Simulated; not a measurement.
# TiC+ (doublet): PBE, BLYP, r2SCAN, B97M-V, PBE0, B3LYP, wB97M-V, B2PLYP over vertical gaps between states, def2-QZVPP

How well do these functionals follow the top wave-function level for TiC+ (doublet) over vertical gaps between states?

Computed with an electronic-structure code, Gaussian basis. Level: def2-QZVPP, all electrons in the functionals, frozen cores in the correlation of double hybrids and RPA.

To be run: PBE, BLYP, r2SCAN, B97M-V, PBE0, B3LYP, wB97M-V, B2PLYP, at charge 1, doublet; charge 1, quartet.

## Step 1: What is computed

The geometry is a PBE0/def2-TZVP stationary point (not a proven minimum).

2 atoms, charge 1, spin multiplicity 2.

Atoms are counted from 1 here; the program's logs count them from 0.

Bond lengths: Ti1–C2 1.616 Å.

No dispersion term is added; B97M-V, wB97M-V hold VV10 nonlocal correlation. B3LYP takes the VWN-RPA correlation.

The geometry shown and the zero of energy belong to the point charge 1, doublet. The yardstick, UCCSD(T), and other wave-function levels (R restricted, U unrestricted, valence and pair active spaces) come from earlier runs.

## Step 2: PBE, charge 1, doublet

Input file in.yaml:

```yaml
crystal:
  periodic: [false, false, false]
  atoms:
    - {symbol: Ti, position_ang: [0.000000, 0.000000, 0.000000]}
    - {symbol: C, position_ang: [0.000000, 0.000000, 1.616200]}
basis:
  gaussian: {orbitals: "def2-QZVPP.json"}
total_charge: 1
magnetization: {spin_polarized: true, initial_magnetization: 1}
hamiltonian: {xc: {name: PBE}}
output: {orbitals: {seedname: orbitals}}
```

Started as:

```sh
$ dft run in.yaml --threads 2 --pin off --events-out ev --progress --plain --max-ram 24576MiB --backend cuda --devices 0, --max-vram 18GiB
```

The log of the run:

```text
Functional definition: PBE
  name "PBE"
  cite "Perdew, Burke & Ernzerhof, Phys. Rev. Lett. 77, 3865 (1996) doi:10.1103/PhysRevLett.77.3865"
  parent pbe
  parameter kappa = 0.804
  parameter beta = 0.06672455060314922
  exchange = pbe_x(kappa = kappa, mu = beta*pi^2/3)
  correlation = pbe_c(beta = beta)
635 factors; their error is unknown
mean field evaluation 1: about -24115.6658 eV, gradient 6.5e1 eV
mean field evaluation 2: about -23963.2567 eV, gradient 1.5e2 eV
mean field evaluation 4: about -24115.9175 eV, gradient 6.9e1 eV
mean field evaluation 8: about -24132.7628 eV, gradient 3.4e-1 eV
mean field evaluation 16: about -24132.7595 eV, gradient 2.4e-4 eV
mean field evaluation 32: about -24129.1221 eV, gradient 2.2e1 eV
mean field evaluation 64: about -24131.2033 eV, gradient 1.4e0 eV
mean field evaluation 96: about -24131.7367 eV, gradient 8.0e0 eV
mean field -24132.75949677 eV, -886.8625537343 hartree, gradient 1.7e-5 eV, S^2 0.756354; 16 other end points of the search recorded, 0 dependent functions left out
reference -24132.75953317 eV, -886.8625550720 hartree; 14, 13 occupied and 136, 137 virtual orbitals, 635 factors
Total energy: -24132.75953317 eV, -886.8625550720 hartree
```

Run time: 7.5 s. Hardware: 1 × H100 (card shared with other runs) with 2 threads of AMD EPYC 7R13, shared host; peak host memory 0.81 GiB.

From the report: ⟨S²⟩ of the determinant 0.756 (pure doublet: 0.75).

## Step 3: PBE, charge 1, quartet

in.yaml, as its differences from that of step 2:

```diff
@@ -8,3 +8,3 @@
 total_charge: 1
-magnetization: {spin_polarized: true, initial_magnetization: 1}
+magnetization: {spin_polarized: true, initial_magnetization: 3}
 hamiltonian: {xc: {name: PBE}}
```

Same command.

The log of the run, shortened:

```text
Functional definition: PBE
  name "PBE"
  cite "Perdew, Burke & Ernzerhof, Phys. Rev. Lett. 77, 3865 (1996) doi:10.1103/PhysRevLett.77.3865"
  parent pbe
[...]
635 factors; their error is unknown
[...]
mean field -24131.48591008 eV, -886.8157502867 hartree, gradient 1.8e-6 eV, S^2 3.754096; 13 other end points of the search recorded, 0 dependent functions left out
reference -24131.48595113 eV, -886.8157517953 hartree; 15, 12 occupied and 135, 138 virtual orbitals, 635 factors
Total energy: -24131.48595113 eV, -886.8157517953 hartree
```

Wall time 6.5 s (1 × H100 (card shared with other runs) with 2 threads of AMD EPYC 7R13, shared host); peak host memory 0.8 GiB.

From the report: ⟨S²⟩ of the determinant 3.754 (pure quartet: 3.75).

From charge 1, doublet: +122.9 kJ/mol.

## Step 4: BLYP, charge 1, doublet

in.yaml, as its differences from that of step 3:

```diff
@@ -8,4 +8,3 @@
 total_charge: 1
-magnetization: {spin_polarized: true, initial_magnetization: 3}
-hamiltonian: {xc: {name: PBE}}
-output: {orbitals: {seedname: orbitals}}
+magnetization: {spin_polarized: true, initial_magnetization: 1}
+hamiltonian: {xc: {name: BLYP}}
```

Launched as before.

The log of the run, shortened:

```text
Functional definition: BLYP
  name "BLYP"
  cite "Becke, Phys. Rev. A 38, 3098 (1988) doi:10.1103/PhysRevA.38.3098"
  cite "Lee, Yang & Parr, Phys. Rev. B 37, 785 (1988) doi:10.1103/PhysRevB.37.785"
[...]
635 factors; their error is unknown
[...]
mean field -24140.75275215 eV, -887.1563004516 hartree, gradient 3.6e-5 eV, S^2 0.755410; 13 other end points of the search recorded, 0 dependent functions left out
reference -24140.75301692 eV, -887.1563101816 hartree; 14, 13 occupied and 136, 137 virtual orbitals, 635 factors
Total energy: -24140.75301692 eV, -887.1563101816 hartree
```

Wall time 8 s (1 × H100 (card shared with other runs) with 2 threads of AMD EPYC 7R13, shared host); peak host memory 0.8 GiB.

From the report: ⟨S²⟩ of the determinant 0.755 (pure doublet: 0.75).

## Step 5: BLYP, charge 1, quartet

in.yaml, as its differences from that of step 4:

```diff
@@ -8,3 +8,3 @@
 total_charge: 1
-magnetization: {spin_polarized: true, initial_magnetization: 1}
+magnetization: {spin_polarized: true, initial_magnetization: 3}
 hamiltonian: {xc: {name: BLYP}}
```

Launched as before.

The log of the run, shortened:

```text
Functional definition: BLYP
  name "BLYP"
  cite "Becke, Phys. Rev. A 38, 3098 (1988) doi:10.1103/PhysRevA.38.3098"
  cite "Lee, Yang & Parr, Phys. Rev. B 37, 785 (1988) doi:10.1103/PhysRevB.37.785"
[...]
635 factors; their error is unknown
[...]
mean field -24139.50185119 eV, -887.1103306891 hartree, gradient 2.1e-6 eV, S^2 3.753879; 14 other end points of the search recorded, 0 dependent functions left out
reference -24139.50211644 eV, -887.1103404371 hartree; 15, 12 occupied and 135, 138 virtual orbitals, 635 factors
Total energy: -24139.50211644 eV, -887.1103404371 hartree
```

Run time: 5.5 s. Hardware: 1 × H100 (card shared with other runs) with 2 threads of AMD EPYC 7R13, shared host; peak host memory 0.8 GiB.

From the report: ⟨S²⟩ of the determinant 3.754 (pure quartet: 3.75).

From charge 1, doublet: +120.7 kJ/mol.

## Step 6: r2SCAN, charge 1, doublet

in.yaml, as its differences from that of step 5:

```diff
@@ -8,3 +8,3 @@
 total_charge: 1
-magnetization: {spin_polarized: true, initial_magnetization: 3}
-hamiltonian: {xc: {name: BLYP}}
+magnetization: {spin_polarized: true, initial_magnetization: 1}
+hamiltonian: {xc: {name: r2SCAN}}
```

The command is unchanged.

The log of the run, shortened:

```text
Functional definition: r2SCAN
  name "r2SCAN"
  cite "Furness, Kaplan, Ning, Perdew & Sun, J. Phys. Chem. Lett. 11, 8208 (2020) doi:10.1021/acs.jpclett.0c02405"
  cite "Furness, Kaplan, Ning, Perdew & Sun, J. Phys. Chem. Lett. 11, 9248 (2020) doi:10.1021/acs.jpclett.0c03077"
  parent r2scan
[...]
635 factors; their error is unknown
[...]
mean field -24138.44806412 eV, -887.0716047285 hartree, gradient 1.6e-5 eV, S^2 0.774503; 4 other end points of the search recorded, 0 dependent functions left out
reference -24138.44807772 eV, -887.0716052286 hartree; 14, 13 occupied and 136, 137 virtual orbitals, 635 factors
Total energy: -24138.44807772 eV, -887.0716052286 hartree
```

Wall time 4.5 s (1 × H100 (card shared with other runs) with 2 threads of AMD EPYC 7R13, shared host); peak host memory 0.82 GiB.

From the report: ⟨S²⟩ of the determinant 0.775 (pure doublet: 0.75).

## Step 7: r2SCAN, charge 1, quartet

in.yaml, as its differences from that of step 6:

```diff
@@ -8,3 +8,3 @@
 total_charge: 1
-magnetization: {spin_polarized: true, initial_magnetization: 1}
+magnetization: {spin_polarized: true, initial_magnetization: 3}
 hamiltonian: {xc: {name: r2SCAN}}
```

Launched as before.

The log of the run, shortened:

```text
Functional definition: r2SCAN
  name "r2SCAN"
  cite "Furness, Kaplan, Ning, Perdew & Sun, J. Phys. Chem. Lett. 11, 8208 (2020) doi:10.1021/acs.jpclett.0c02405"
  cite "Furness, Kaplan, Ning, Perdew & Sun, J. Phys. Chem. Lett. 11, 9248 (2020) doi:10.1021/acs.jpclett.0c03077"
  parent r2scan
[...]
635 factors; their error is unknown
[...]
mean field -24137.43715753 eV, -887.0344545966 hartree, gradient 3.7e-6 eV, S^2 3.758674; 10 other end points of the search recorded, 0 dependent functions left out
reference -24137.43717214 eV, -887.0344551336 hartree; 15, 12 occupied and 135, 138 virtual orbitals, 635 factors
Total energy: -24137.43717214 eV, -887.0344551336 hartree
```

It took 6.5 s on 1 × H100 (card shared with other runs) with 2 threads of AMD EPYC 7R13, shared host; peak host memory 0.84 GiB.

From the report: ⟨S²⟩ of the determinant 3.759 (pure quartet: 3.75).

From charge 1, doublet: +97.5 kJ/mol.

## Step 8: B97M-V, charge 1, doublet

in.yaml, as its differences from that of step 7:

```diff
@@ -8,3 +8,3 @@
 total_charge: 1
-magnetization: {spin_polarized: true, initial_magnetization: 3}
-hamiltonian: {xc: {name: r2SCAN}}
+magnetization: {spin_polarized: true, initial_magnetization: 1}
+hamiltonian: {xc: {name: B97M-V}}
```

Launched as before.

The log of the run, shortened:

```text
Functional definition: B97M-V
  name "B97M-V"
  cite "Mardirossian & Head-Gordon, J. Chem. Phys. 142, 074111 (2015) doi:10.1063/1.4907719"
  cite "Becke, J. Chem. Phys. 107, 8554 (1997) doi:10.1063/1.475007"
  cite "Vydrov & Van Voorhis, J. Chem. Phys. 133, 244103 (2010) doi:10.1063/1.3521275"
  # Of w^i u^j: cxij and so on, Table III.
[...]
  gx(w, u) = cx00 + cx01*u + cx02*u^2 + (cx10 + cx11*u)*w
  gss(w, u) = css00 + css02*u^2 + css10*w + (css32*w^3 + css42*w^4)*u^2
  gos(w, u) = cos00 + cos01*u + cos03*u^3 + cos10*w + cos32*w^3*u^2
[...]
      + integral(e_c_pw_mod_opposite_spin*gos(b97_w_opposite, b97_u_opposite)) + vv10(b, c)
635 factors; their error is unknown
[...]
mean field -24133.93703652 eV, -886.9058275219 hartree, gradient 1.3e-5 eV, S^2 0.776600; 5 other end points of the search recorded, 0 dependent functions left out
reference -24133.93708770 eV, -886.9058294029 hartree; 14, 13 occupied and 136, 137 virtual orbitals, 635 factors
Total energy: -24133.93708770 eV, -886.9058294029 hartree
```

Run time: 6 s. Hardware: 1 × H100 (card shared with other runs) with 2 threads of AMD EPYC 7R13, shared host; peak host memory 0.89 GiB.

From the report: ⟨S²⟩ of the determinant 0.777 (pure doublet: 0.75).

## Step 9: B97M-V, charge 1, quartet

in.yaml, as its differences from that of step 8:

```diff
@@ -8,3 +8,3 @@
 total_charge: 1
-magnetization: {spin_polarized: true, initial_magnetization: 1}
+magnetization: {spin_polarized: true, initial_magnetization: 3}
 hamiltonian: {xc: {name: B97M-V}}
```

Same command.

The log of the run, shortened:

```text
Functional definition: B97M-V
  name "B97M-V"
  cite "Mardirossian & Head-Gordon, J. Chem. Phys. 142, 074111 (2015) doi:10.1063/1.4907719"
  cite "Becke, J. Chem. Phys. 107, 8554 (1997) doi:10.1063/1.475007"
  cite "Vydrov & Van Voorhis, J. Chem. Phys. 133, 244103 (2010) doi:10.1063/1.3521275"
  # Of w^i u^j: cxij and so on, Table III.
[...]
  gx(w, u) = cx00 + cx01*u + cx02*u^2 + (cx10 + cx11*u)*w
  gss(w, u) = css00 + css02*u^2 + css10*w + (css32*w^3 + css42*w^4)*u^2
  gos(w, u) = cos00 + cos01*u + cos03*u^3 + cos10*w + cos32*w^3*u^2
[...]
      + integral(e_c_pw_mod_opposite_spin*gos(b97_w_opposite, b97_u_opposite)) + vv10(b, c)
635 factors; their error is unknown
[...]
mean field -24133.01354394 eV, -886.8718897957 hartree, gradient 1.2e-6 eV, S^2 3.757130; 11 other end points of the search recorded, 0 dependent functions left out
reference -24133.01359916 eV, -886.8718918250 hartree; 15, 12 occupied and 135, 138 virtual orbitals, 635 factors
Total energy: -24133.01359916 eV, -886.8718918250 hartree
```

Run time: 10 s. Hardware: 1 × H100 (card shared with other runs) with 2 threads of AMD EPYC 7R13, shared host; peak host memory 0.91 GiB.

From the report: ⟨S²⟩ of the determinant 3.757 (pure quartet: 3.75).

From charge 1, doublet: +89.1 kJ/mol.

## Step 10: PBE0, charge 1, doublet

in.yaml, as its differences from that of step 9:

```diff
@@ -8,3 +8,4 @@
 total_charge: 1
-magnetization: {spin_polarized: true, initial_magnetization: 3}
-hamiltonian: {xc: {name: B97M-V}}
+magnetization: {spin_polarized: true, initial_magnetization: 1}
+hamiltonian: {xc: {name: PBE0}}
+output: {orbitals: {seedname: orbitals}}
```

The command is unchanged.

The log of the run:

```text
Functional definition: PBE0
  name "PBE0"
  cite "Adamo & Barone, J. Chem. Phys. 110, 6158 (1999) doi:10.1063/1.478522"
  cite "Perdew, Burke & Ernzerhof, Phys. Rev. Lett. 77, 3865 (1996) doi:10.1103/PhysRevLett.77.3865"
  parent pbe
  parameter a = 0.25
  parameter kappa = 0.804
  parameter beta = 0.06672455060314922
  exchange = (1 - a)*pbe_x(kappa = kappa, mu = beta*pi^2/3) + a*exact_x
  correlation = pbe_c(beta = beta)
714 factors; their error is unknown
mean field evaluation 1: about -24116.2638 eV, gradient 6.3e1 eV
mean field evaluation 2: about -23993.2423 eV, gradient 1.6e2 eV
mean field evaluation 4: about -24132.3881 eV, gradient 1.3e1 eV
mean field evaluation 8: about -24132.9021 eV, gradient 1.0e-1 eV
mean field evaluation 16: about -24132.9426 eV, gradient 8.3e-4 eV
mean field evaluation 32: about -24132.7085 eV, gradient 1.4e0 eV
mean field -24132.94262950 eV, -886.8692837380 hartree, gradient 2.3e-5 eV, S^2 0.767758; 3 other end points of the search recorded, 0 dependent functions left out
reference -24132.94265610 eV, -886.8692847156 hartree; 14, 13 occupied and 136, 137 virtual orbitals, 714 factors
Total energy: -24132.94265610 eV, -886.8692847156 hartree
```

It took 6 s on 1 × H100 (card shared with other runs) with 2 threads of AMD EPYC 7R13, shared host; peak host memory 0.81 GiB.

From the report: ⟨S²⟩ of the determinant 0.768 (pure doublet: 0.75).

[end of part 1 of 2]
